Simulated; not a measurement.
# HfIr3: response to strain, part 2 of 2

Aim: deform HfIr3 (zz strain of +2 %) and compute stress, forces and field gradients with LAPW, PAW and all-electron datasets made for the crystal.

DFT LDA; a database cell (COD). «Crystal datasets» are all-electron PAW datasets made for this crystal.

### 4 PAW with frozen cores

Contents of input.yaml:

```yaml
crystal:
  lattice:
    - [3.926, 0.0, 0.0]
    - [0.0, 3.926, 0.0]
    - [0.0, 0.0, 4.00452]
  atoms:
    - { symbol: Hf, position: [0.0, 0.0, 0.0] }
    - { symbol: Ir, position: [0.0, 0.5, 0.5] }
    - { symbol: Ir, position: [0.5, 0.0, 0.5] }
    - { symbol: Ir, position: [0.5, 0.5, 0.0] }
kpoints:
  mp_grid: { grid: [11, 11, 11] }
scf:
  occupations: { method: fermi_dirac, width: 0.05 }
hamiltonian:
  xc: lda
  pseudopotentials: { kind: paw }
output:
  forces: true
  stress: true
  eigenvalues: true
  efg: { contact_densities: true }
  write_density: true
  write_potential: true
  elf: true
  volumetric_format: npy
```

On the command line:

```bash
$ dft run input.yaml --threads 1 --pin off --max-ram 4096MiB --backend cpu --events-out ev --progress --plain --runs-dir out
```

Output:

```text
Hf, Ir: output.efg is read without spin–orbit coupling, which moves field gradients at and beside such atoms by some per cent and up to a factor of two; PAW files take it under magnetization.noncollinear and magnetization.spin_orbit
Engine: dft
Pseudopotentials: kind: paw
Pseudopotential: Hf, paw, valence charge 26, recommended cutoff 420 eV (normal)
Pseudopotential: Ir, paw, valence charge 17, recommended cutoff 420 eV (normal)
Functional definition: SPW92
  exchange = slater_x
  correlation = pw_c
Crystal: 4 atoms, lattice volume = 61.724 Å³
Basis set: ecut = 420 eV, 1221 PW (Γ)
Bands: 47, of which v1, the nominal top of the filled ones, is band 39 counted from 1 (38 counted from 0)
Symmetry: 16 space group operations
Space group: P4/mmm (ITA 123), of the structure as read, at distance tolerance 4.0e-5 Å
k-points: 126 of 1331
Non-local potential: Hf, projectors of the file, l = 0: 3, l = 1: 2, l = 2: 2, l = 3: 3
Non-local potential: Ir, projectors of the file, l = 0: 3, l = 1: 2, l = 2: 2, l = 3: 1
PAW form: soft (Blöchl's): semilocal exchange-correlation on the pseudo side does not see the compensation charge
PAW frozen core: Hf, regenerated for the run's functional, and the local potential with it (the file was generated under x = pbe(κ = 0.804, μ = 0.2195149727645171), c = pbe(β = 0.06672455060314922))
PAW frozen core: Ir, regenerated for the run's functional, and the local potential with it (the file was generated under x = pbe(κ = 0.804, μ = 0.2195149727645171), c = pbe(β = 0.06672455060314922))
PAW one-centre angular grid: Hf, 590 points (default); XC on 64 Gauss nodes
PAW one-centre angular grid: Ir, 590 points (default); XC on 64 Gauss nodes
Initial density: superposition of atomic densities (neutral atoms: chi_scale 0, normalization atom), corrected by the library's trained network
Initial wavefunctions: pseudopotential atomic-orbital guess
Functional: x = slater, c = lda
SCF iter   1: F=—  HF=-50470.130736 eV  |F-HF|=—  |Δ(HF+E_count)|=         —  Δρ=6.69e-3  dr2=2.11e-2  ethr=1.77e-3  ⟨swp⟩=5.1  Hψ=17673  notcnv=0  defer=56
preconditioner: auto → Kerker (q_TF=auto, 2.831 Å⁻¹)  [metal: Δε(μ)=0.007 eV  Ē_g=12.479 eV  σ=0.050 eV  W_gap=0.03  n_scr=26 (ndim 8)  ℏωp=33.8 eV  f_vac=0.000  D(μ)=2.82/eV (n_scr^D=26)]
SCF iter   2: F=—  HF=-50470.130085 eV  |F-HF|=—  |Δ(HF+E_count)|=   6.50e-4  Δρ=3.86e-3  dr2=8.47e-3  ethr=2.74e-5  ⟨swp⟩=2.3  Hψ=8880  notcnv=0  defer=191
SCF iter   3: F=—  HF=-50470.129264 eV  |F-HF|=—  |Δ(HF+E_count)|=   8.21e-4  Δρ=1.07e-3  dr2=1.40e-3  ethr=1.10e-5  ⟨swp⟩=2.0  Hψ=7305  notcnv=0  defer=191
SCF iter   4: F=—  HF=-50470.128355 eV  |F-HF|=—  |Δ(HF+E_count)|=   9.10e-4  Δρ=5.95e-4  dr2=2.48e-4  ethr=1.82e-6  ⟨swp⟩=2.0  Hψ=9790  notcnv=0  defer=191
SCF iter   5: F=—  HF=-50470.128296 eV  |F-HF|=—  |Δ(HF+E_count)|=   5.88e-5  Δρ=1.01e-4  dr2=4.63e-6  ethr=3.22e-7  ⟨swp⟩=2.0  Hψ=10005  notcnv=0  defer=191
SCF iter   6: F=—  HF=-50470.128293 eV  |F-HF|=—  |Δ(HF+E_count)|=   2.50e-6  Δρ=2.31e-5  dr2=1.83e-7  ethr=6.02e-9  ⟨swp⟩=2.0  Hψ=8027  notcnv=0  defer=191
SCF iter   7: F=-50470.128293 eV  HF=-50470.128293 eV  |F-HF|=9.78e-9  |Δ(HF+E_count)|=   1.56e-7  Δρ=4.42e-6  dr2=1.73e-8  ethr=1.30e-10  ⟨swp⟩=12.4  Hψ=37287  notcnv=0
SCF 1 converged in 7 iterations: F = -50470.128293 eV  dr2 = 1.73e-8
  Residual-converged pass: ⟨swp⟩=1.0  Hψ=6432  notcnv=0  max |occ|·‖R‖ = 7.0e-9 eV (tolerance 1.0e-8 eV)  dr2=1.73e-8  dr2_onsite=1.04e-8  max |Δocc| = 1.5e-11
SCF converged after 7 iterations
Free energy (F): -50470.128293 eV
Harris-Foulkes:  -50470.128293 eV  (|F-HF|=9.78e-9)
Internal energy: -50470.104246 eV  (E = F + TS)
E sigma→0 (E₀):  -50470.116269 eV
Entropy (-TS):   -0.024047 eV (-6.012 meV/atom)
Fermi energy:    23.901459 eV
--- Per-component energies (eV) ---
  E_band       = -145.813721
  E_kinetic    = 2295.381355
  E_local      = -8025.413153  (includes V_loc(G=0)·N_el)
  E_nonlocal   = -992.055795
  E_hartree    = 3523.426243
  E_xc         = -1098.365968
  E_vxc        = -1168.229765  (∫ρ·V_xc dr)
  E_paw        = -33546.450674  (= ΣΔE_a)
  E_vpaw       = 697.650721  (= ΣTr[D̂ρ^β])
  E_aug_tail   = 0.000158  (compensation charges beyond the density's cutoff)
  E_ewald      = -12630.318460
  E_core_change = 3.692049  (= ΣΔE_core)
  E_smearing   = -0.024047  (= −TS)
  E_closure    = 0.000000  (closes the sum)
  Σ components = -50470.128293   (vs F -50470.128293, Δ=0.00e0)
--- Forces (eV/Å), atoms counted from 1 ---
  atom   1  Hf     0.00000000     0.00000000     0.00000000
  atom   2  Ir     0.00000000    -0.00000000     0.00000000
  atom   3  Ir    -0.00000000    -0.00000000     0.00000000
  atom   4  Ir     0.00000000     0.00000000     0.00000000
  max |Σ_I F_I| component: 3.79e-29 eV/Å
--- Stress (GPa, compression-positive) ---
      -10.506863       0.000000       0.000000
        0.000000     -10.506863       0.000000
        0.000000       0.000000     -14.338599
  P = ⅓ Tr σ = -11.7841 GPa (-117.841 kbar)
--- PAW observables at the nuclei: V_zz in 10²¹ V/m², potentials from the cell's mean, atoms counted from 1 ---
  atom   1  Hf V_zz =    +0.006232   η = 0.0000   by run symmetry: allowed
            electrostatic potential = -14192.901604 V   contact ρ = 7500247.888067 e/Å³
  atom   2  Ir V_zz =    -0.681124   η = 0.1978   by run symmetry: allowed
            electrostatic potential = -15795.866248 V   contact ρ = 11123799.559742 e/Å³
  atom   3  Ir V_zz =    -0.681124   η = 0.1978   by run symmetry: allowed
            electrostatic potential = -15795.866248 V   contact ρ = 11123799.559742 e/Å³
  atom   4  Ir V_zz =    -2.150729   η = 0.0000   by run symmetry: allowed
            electrostatic potential = -15795.879633 V   contact ρ = 11123800.975380 e/Å³
--- Band table (eV; the first three rows and the last of 126) ---
  k-point 0: bands = ["-68.0843", "-68.0414", "-68.0378", "-37.2603", "-25.0791", "-25.0791", "-25.0665", "-24.8113", "-24.8113", "-24.8045", "-24.6809", "-24.6809", "-24.6760", "-5.9912", "-5.9894", "-5.9894", "12.7561", "12.7568", "12.7568", "12.7613", "12.7615", "12.7615", "12.7675", "14.4816", "17.6731", "17.6813", "17.7061", "18.2785", "18.2785", "18.2908", "21.5318", "21.7500", "21.7500", "23.7730", "24.0249", "25.1734", "25.6670", "25.6670", "25.8517", "26.5459", "26.9286", "26.9286", "28.4746", "28.6441", "30.4232", "30.4232", "30.6333"]
  k-point 1: bands = ["-68.0837", "-68.0414", "-68.0385", "-37.2604", "-25.0750", "-25.0750", "-25.0588", "-24.8127", "-24.8127", "-24.8048", "-24.6841", "-24.6836", "-24.6836", "-5.9978", "-5.9907", "-5.9907", "12.7549", "12.7564", "12.7564", "12.7599", "12.7614", "12.7614", "12.7669", "14.6003", "17.7213", "17.7654", "17.8008", "18.3362", "18.3587", "18.3587", "21.4548", "21.8027", "21.8027", "23.6662", "24.0360", "25.0497", "25.0714", "25.0714", "25.8520", "25.9383", "27.2668", "27.2668", "28.5405", "28.5568", "30.4496", "30.4496", "30.6128"]
  k-point 2: bands = ["-68.0817", "-68.0414", "-68.0404", "-37.2605", "-25.0635", "-25.0635", "-25.0363", "-24.8173", "-24.8173", "-24.8058", "-24.7077", "-24.6908", "-24.6908", "-6.0153", "-5.9940", "-5.9940", "12.7518", "12.7552", "12.7552", "12.7560", "12.7610", "12.7610", "12.7652", "14.9485", "17.8463", "18.0049", "18.0757", "18.4687", "18.5974", "18.5974", "21.2388", "21.9467", "21.9467", "23.3614", "24.0500", "24.0833", "24.0833", "24.6976", "24.7153", "25.8529", "27.3490", "27.3490", "28.3229", "28.3443", "30.5620", "30.8320", "30.8320"]
  k-point 125: bands = ["-68.0576", "-68.0570", "-68.0485", "-37.2581", "-25.2125", "-25.0269", "-25.0081", "-25.0079", "-24.7264", "-24.7167", "-24.6808", "-24.6803", "-24.6651", "-6.0269", "-6.0249", "-6.0181", "12.7554", "12.7555", "12.7571", "12.7597", "12.7599", "12.7607", "12.7629", "17.3857", "17.4479", "17.4493", "17.9645", "20.7510", "20.7970", "20.9689", "21.5060", "21.6429", "21.7138", "22.1398", "22.4065", "23.5482", "24.1828", "24.1995", "24.5718", "25.2152", "25.6527", "25.6793", "27.6299", "27.7351", "28.0097", "29.4580", "29.5910"]
```

Wall time 13 s (1 thread of Intel Xeon 6975P-C (Granite Rapids), shared host); peak memory 0.62 GiB.

In short: pressure -11.78 GPa; no gap; Vzz Hf1 0.01 (η = 0.00), Ir2 -0.68 (η = 0.20), Ir4 -2.15 (η = 0.00) (10²¹ V/m²).

Density in a lattice plane of the grid's cell (edges 3.93 and 4.00 Å, at 0.000 of the third edge), which holds Hf and Ir.

Ten even steps from '0' (0.17 e/Å³) to '9' (35.56 e/Å³):
```
875310000000000000001357
543100000000000000000134
211000000000000000000011
000000000000000000000000
000000000000000000000000
000000000000000000000000
000000000001110000000000
000000000112221100000000
000000000122222100000000
000000001122222110000000
000000000122222100000000
000000000112221100000000
000000000001110000000000
000000000000000000000000
000000000000000000000000
000000000000000000000000
211000000000000000000011
543100000000000000000134
875310000000000000001357
986310000000000000001368
```
Columns run along the first of these edges and rows up along the second, over one cell in 24 and 20 even steps from the bottom left corner. Atoms in the plane (fractional): Hf at (0.00, 0.00), Ir at (0.50, 0.50).

ELF in the same plane.

Ten even steps from ' ' (0.11) to '@' (0.84):
```
@@@@@@@@%%++..      ..........      ..++%%@@@@@@
@@@@@@%%**--      ..::::::::::..      --**%%@@@@
@@%%%%**==..    ..::::::::::::::..    ..==**%%%%
++++==::..  ..::::--::::::::::--::::..  ..::==++
......    ..::----------------------::..    ....
        ..::----====++++++++++====----::..      
      ..::----==++**##########**++==----::..    
......::::----==**##############**==----::::....
....::::::::--==**####++==++####**==--::::::::..
....::::::::::++**##**==::==**##**++::::::::::..
....::::::::--==**####++==++####**==--::::::::..
......::::----==**##############**==----::::....
      ..::----==++**##########**++==----::..    
        ..::----====++++++++++====----::..      
......    ..::----------------------::..    ....
++++==::..  ..::::--::::::::::--::::..  ..::==++
@@%%%%**==..    ..::::::::::::::..    ..==**%%%%
@@@@@@%%**--      ..::::::::::..      --**%%@@@@
@@@@@@@@%%++..      ..........      ..++%%@@@@@@
%%@@@@@@%%++..      ..........      ..++%%@@@@@@
```
Columns run along the first of these edges and rows up along the second, over one cell in 24 and 20 even steps from the bottom left corner. Atoms in the plane (fractional): Hf at (0.00, 0.00), Ir at (0.50, 0.50).

Both are smooth fields of the valence electrons: close to the nuclei they are not physical.

### 5 Datasets made for this crystal

Edit input.yaml of step 4 so:

```diff
@@ -16,3 +16,3 @@
   xc: lda
-  pseudopotentials: { kind: paw }
+  pseudopotentials: { kind: all_electron, datasets: crystal }
 output:
@@ -22,5 +22 @@
   efg: { contact_densities: true }
-  write_density: true
-  write_potential: true
-  elf: true
-  volumetric_format: npy
```

On the command line:

```bash
$ dft run input.yaml --threads 1 --pin off --max-ram 4096MiB --backend cpu --events-out ev --progress --plain --runs-dir out
```

Output:

```text
hamiltonian.pseudopotentials.datasets: crystal makes datasets for this crystal and solves the spheres of its atoms anew in each pass: cutoff 400.0 eV, the density's 1600.0 eV; for an error of 0.50 meV an atom under PBE, 2.0 meV for the cell; an energy difference from a run of another recipe may be off by several times the error for the cell, under r2SCAN by more, where some 0.1 meV an atom stays at smaller errors; Hf in spheres of 1.376 Å, 26 of its electrons in bands; Ir in spheres of 1.376 Å, 17 of its electrons in bands
band count auto-derived: 48 (N_el = 77.0; filled up to band 39; 47 by the electrons, moments and atoms)
Hf, Ir: output.efg is read without spin–orbit coupling, which moves field gradients at and beside such atoms by some per cent and up to a factor of two; PAW files take it under magnetization.noncollinear and magnetization.spin_orbit
[... 2 set-up lines as earlier in the session ...]
Pseudopotential: Hf, paw, valence charge 26, recommended cutoff 400 eV (normal), Koelling and Harmon's equation, gaussian nucleus
Pseudopotential: Ir, paw, valence charge 17, recommended cutoff 400 eV (normal), Koelling and Harmon's equation, gaussian nucleus
[... 3 set-up lines as earlier in the session ...]
Crystal: 4 atoms, lattice volume = 61.724 Å³
Basis set: ecut = 400 eV, 1133 PW (Γ)
Bands: 48, of which v1, the nominal top of the filled ones, is band 39 counted from 1 (38 counted from 0)
[... 2 set-up lines as earlier in the session ...]
k-points: 126 of 1331
Non-local potential: Hf, projectors of the file, l = 0: 2, l = 1: 2, l = 2: 1, l = 3: 2
Non-local potential: Ir, projectors of the file, l = 0: 2, l = 1: 2, l = 2: 2
[... 1 set-up line as earlier in the session ...]
PAW one-centre angular grid: Hf, 590 points (default); XC on its mesh's 1825 points in the sphere
PAW one-centre angular grid: Ir, 590 points (default); XC on its mesh's 1817 points in the sphere
Initial density: superposition of atomic densities (neutral atoms: chi_scale 0, normalization atom)
[... 2 set-up lines as earlier in the session ...]
iter 1 solved again at ethr=1.79e-2 eV; its pass at ethr=1.00e-1 eV (dr2=1.38e1 eV) is discarded
SCF iter   1: F=—  HF=-1864275.114397 eV  |F-HF|=—  |Δ(HF+E_count)|=         —  Δρ=1.39e-1  dr2=1.49e1  ethr=1.79e-2  ⟨swp⟩=2.0  Hψ=28955  notcnv=0
preconditioner: auto → Kerker (q_TF=auto, 2.831 Å⁻¹)  [metal: Δε(μ)=0.012 eV  Ē_g=13.206 eV  σ=0.050 eV  W_gap=0.06  n_scr=26 (ndim 8)  ℏωp=33.8 eV  f_vac=0.000  D(μ)=1.94/eV (n_scr^D=18)]
SCF iter   2: F=—  HF=-1864272.524836 eV  |F-HF|=—  |Δ(HF+E_count)|=    2.59e0  Δρ=6.68e-2  dr2=3.12e0  ethr=1.79e-2  ⟨swp⟩=2.0  Hψ=12096  notcnv=0
iter 3 solved again at ethr=1.64e-4 eV; its pass at ethr=4.05e-3 eV (dr2=1.27e-1 eV) is discarded
SCF iter   3: F=—  HF=-1864271.633009 eV  |F-HF|=—  |Δ(HF+E_count)|=   8.92e-1  Δρ=1.22e-2  dr2=1.26e-1  ethr=1.64e-4  ⟨swp⟩=2.4  Hψ=26079  notcnv=0
SCF iter   4: F=—  HF=-1864271.705629 eV  |F-HF|=—  |Δ(HF+E_count)|=   7.26e-2  Δρ=1.16e-2  dr2=1.36e-1  ethr=1.64e-4  ⟨swp⟩=3.0  Hψ=13465  notcnv=0
SCF iter   5: F=—  HF=-1864271.737631 eV  |F-HF|=—  |Δ(HF+E_count)|=   3.20e-2  Δρ=3.69e-3  dr2=8.98e-3  ethr=1.64e-4  ⟨swp⟩=3.0  Hψ=14260  notcnv=0  defer=1
SCF iter   6: F=—  HF=-1864271.742270 eV  |F-HF|=—  |Δ(HF+E_count)|=   4.64e-3  Δρ=9.75e-4  dr2=4.45e-4  ethr=1.17e-5  ⟨swp⟩=3.0  Hψ=13540  notcnv=0
SCF iter   7: F=—  HF=-1864271.742312 eV  |F-HF|=—  |Δ(HF+E_count)|=   4.14e-5  Δρ=4.78e-4  dr2=8.58e-5  ethr=5.77e-7  ⟨swp⟩=3.0  Hψ=14401  notcnv=0
SCF iter   8: F=—  HF=-1864271.742240 eV  |F-HF|=—  |Δ(HF+E_count)|=   7.19e-5  Δρ=1.15e-4  dr2=1.12e-5  ethr=1.11e-7  ⟨swp⟩=3.0  Hψ=11948  notcnv=0
SCF iter   9: F=—  HF=-1864271.742246 eV  |F-HF|=—  |Δ(HF+E_count)|=   6.63e-6  Δρ=6.68e-5  dr2=4.77e-6  ethr=1.46e-8  ⟨swp⟩=3.0  Hψ=12215  notcnv=0
SCF iter  10: F=—  HF=-1864271.742246 eV  |F-HF|=—  |Δ(HF+E_count)|=   6.97e-7  Δρ=2.28e-5  dr2=4.25e-7  ethr=6.19e-9  ⟨swp⟩=2.3  Hψ=10982  notcnv=0
SCF iter  11: F=-1864271.742246 eV  HF=-1864271.742246 eV  |F-HF|=2.05e-8  |Δ(HF+E_count)|=   7.47e-8  Δρ=6.73e-6  dr2=4.08e-8  ethr=5.52e-10  ⟨swp⟩=3.0  Hψ=12325  notcnv=0
SCF 1 converged in 11 iterations: F = -1864271.742245 eV  dr2 = 4.08e-8
  Residual-converged pass: ⟨swp⟩=3.6  Hψ=14928  notcnv=0  max |occ|·‖R‖ = 6.6e-6 eV (tolerance 6.7e-6 eV)  dr2=4.12e-8  dr2_onsite=2.48e-8  max |Δocc| = 2.4e-10
SCF converged after 11 iterations
Free energy (F): -1864271.742245 eV
Harris-Foulkes:  -1864271.742245 eV  (|F-HF|=2.05e-8)
Internal energy: -1864271.718204 eV  (E = F + TS)
E sigma→0 (E₀):  -1864271.730225 eV
Entropy (-TS):   -0.024041 eV (-6.010 meV/atom)
Past the cutoff: the bands carry plane waves up to 1.75 times it, of which those up to 1.5 times it add -0.000410 eV an atom, each by itself; the spheres take 0.000430 eV an atom off the energy for waves past 1.75 times it
By the cutoff:   a pressure is off by up to 0.009 GPa (1.2 times the spheres' own share and the shells' term, over an atom's volume, and 0.004 GPa: a bound that held against runs at twice the plane waves)
Past the cutoffs: a stress includes 0.0073 GPa for waves and charges beyond them, in addition to the slope of what the spheres take
In the spheres:  the bands' charges fall short by 1.5e-6 e at most (sound up to 1e-3)
Fermi energy:    28.267995 eV
--- Per-component energies (eV) ---
  The terms above E_closure are by the made datasets' own strengths, without shells solved beside the bands.
--- Forces (eV/Å), atoms counted from 1 ---
  atom   1  Hf     0.00000000    -0.00000000     0.00000000
  atom   2  Ir    -0.00000000    -0.00000000     0.00000000
  atom   3  Ir    -0.00000000     0.00000000     0.00000000
  atom   4  Ir     0.00000000    -0.00000000     0.00000000
  max |Σ_I F_I| component: 1.60e-28 eV/Å
--- Stress (GPa, compression-positive) ---
      -10.463764       0.000000       0.000000
        0.000000     -10.463764       0.000000
        0.000000       0.000000     -14.296679
  P = ⅓ Tr σ = -11.7414 GPa (-117.414 kbar)
--- PAW observables at the nuclei: V_zz in 10²¹ V/m², potentials from the cell's mean, atoms counted from 1 ---
  atom   1  Hf V_zz =    +0.035178   η = 0.0000   by run symmetry: allowed
            electrostatic potential = -14186.974797 V   contact ρ = 7496595.600313 e/Å³
  atom   2  Ir V_zz =    -0.700572   η = 0.3759   by run symmetry: allowed
            electrostatic potential = -15789.464314 V   contact ρ = 11117223.053591 e/Å³
  atom   3  Ir V_zz =    -0.700572   η = 0.3759   by run symmetry: allowed
            electrostatic potential = -15789.464315 V   contact ρ = 11117223.053657 e/Å³
  atom   4  Ir V_zz =    -2.104306   η = 0.0000   by run symmetry: allowed
            electrostatic potential = -15789.474678 V   contact ρ = 11117224.450270 e/Å³
--- Band table (eV; the first three rows and the last of 126) ---
  k-point 0: bands = ["-63.7110", "-63.6679", "-63.6646", "-32.8879", "-20.7077", "-20.7077", "-20.6958", "-20.4408", "-20.4408", "-20.4343", "-20.3094", "-20.3094", "-20.3051", "-1.6202", "-1.6183", "-1.6183", "17.1269", "17.1275", "17.1275", "17.1322", "17.1325", "17.1325", "17.1381", "18.8521", "22.0389", "22.0473", "22.0723", "22.6450", "22.6450", "22.6576", "25.8987", "26.1167", "26.1167", "28.1385", "28.3906", "29.5396", "30.0345", "30.0345", "30.2193", "30.9112", "31.2939", "31.2939", "32.8418"]
  k-point 1: bands = ["-63.7103", "-63.6679", "-63.6653", "-32.8880", "-20.7036", "-20.7036", "-20.6881", "-20.4422", "-20.4422", "-20.4346", "-20.3133", "-20.3121", "-20.3121", "-1.6268", "-1.6196", "-1.6196", "17.1257", "17.1271", "17.1271", "17.1308", "17.1323", "17.1323", "17.1375", "18.9708", "22.0873", "22.1314", "22.1670", "22.7029", "22.7253", "22.7253", "25.8217", "26.1693", "26.1693", "28.0318", "28.4018", "29.4160", "29.4387", "29.4387", "30.2197", "30.3040", "31.6326", "31.6326", "32.9075"]
  k-point 2: bands = ["-63.7084", "-63.6679", "-63.6672", "-32.8881", "-20.6920", "-20.6920", "-20.6655", "-20.4467", "-20.4467", "-20.4355", "-20.3369", "-20.3194", "-20.3194", "-1.6443", "-1.6230", "-1.6230", "17.1225", "17.1259", "17.1259", "17.1269", "17.1320", "17.1320", "17.1358", "19.3188", "22.2125", "22.3710", "22.4419", "22.8356", "22.9641", "22.9641", "25.6056", "26.3133", "26.3133", "27.7272", "28.4159", "28.4506", "28.4506", "29.0640", "29.0816", "30.2205", "31.7154", "31.7154", "32.6900"]
  k-point 125: bands = ["-63.6842", "-63.6835", "-63.6755", "-32.8858", "-20.8406", "-20.6564", "-20.6377", "-20.6374", "-20.3548", "-20.3443", "-20.3104", "-20.3099", "-20.2946", "-1.6559", "-1.6538", "-1.6472", "17.1264", "17.1264", "17.1281", "17.1304", "17.1306", "17.1314", "17.1335", "21.7536", "21.8157", "21.8171", "22.3300", "25.1179", "25.1639", "25.3359", "25.8724", "26.0096", "26.0805", "26.5056", "26.7721", "27.9147", "28.5492", "28.5658", "28.9374", "29.5824", "30.0191", "30.0457", "31.9976"]
```

Run time: 62 s. Hardware: 1 thread of Intel Xeon 6975P-C (Granite Rapids), shared host; peak memory 1.7 GiB.

In short: pressure -11.74 GPa; no gap; Vzz Hf1 0.04 (η = 0.00), Ir2 -0.70 (η = 0.38), Ir4 -2.10 (η = 0.00) (10²¹ V/m²).

### 6 Side by side

Stress (GPa, compression positive):

```tsv
method	xx	yy	zz	yz	xz	xy
LAPW	-10.46	-10.46	-14.30	0.00	0.00	0.00
PAW	-10.51	-10.51	-14.34	0.00	0.00	0.00
crystal datasets	-10.46	-10.46	-14.30	0.00	0.00	0.00
```

| method | pressure (GPa) | Vzz Hf1 (10²¹ V/m²) | Vzz Ir2 (10²¹ V/m²) | Vzz Ir4 (10²¹ V/m²) | SCF cycles, by the record's count |
| --- | --- | --- | --- | --- | --- |
| LAPW | -11.74 | – | – | – | 13 |
| PAW | -11.78 | 0.01 | -0.68 | -2.15 | 7 |
| crystal datasets | -11.74 | 0.04 | -0.70 | -2.10 | 11 |

### 7 Results

The summary covers parts 1 to 2.

| quantity | value |
| --- | --- |
| pressure | LAPW -11.74, PAW -11.78, crystal datasets -11.74 GPa |
| largest shear or deviatoric stress (LAPW) | 2.56 GPa |

What this shows: The largest part of the stress beyond the pressure is 2.56 GPa in size, in the zz component; the atoms are carried along and not relaxed. No run of the undeformed cell stands beside it, so pressure and stress hold what the given cell had before the change, as far as its symmetry allows. PAW: stress within 0.05 GPa of LAPW. Crystal datasets: stress within 0.01 GPa of LAPW. Spin-orbit coupling is left out, though the cell holds Ir; in elements this heavy it can shift bands and gaps by tenths of an eV.
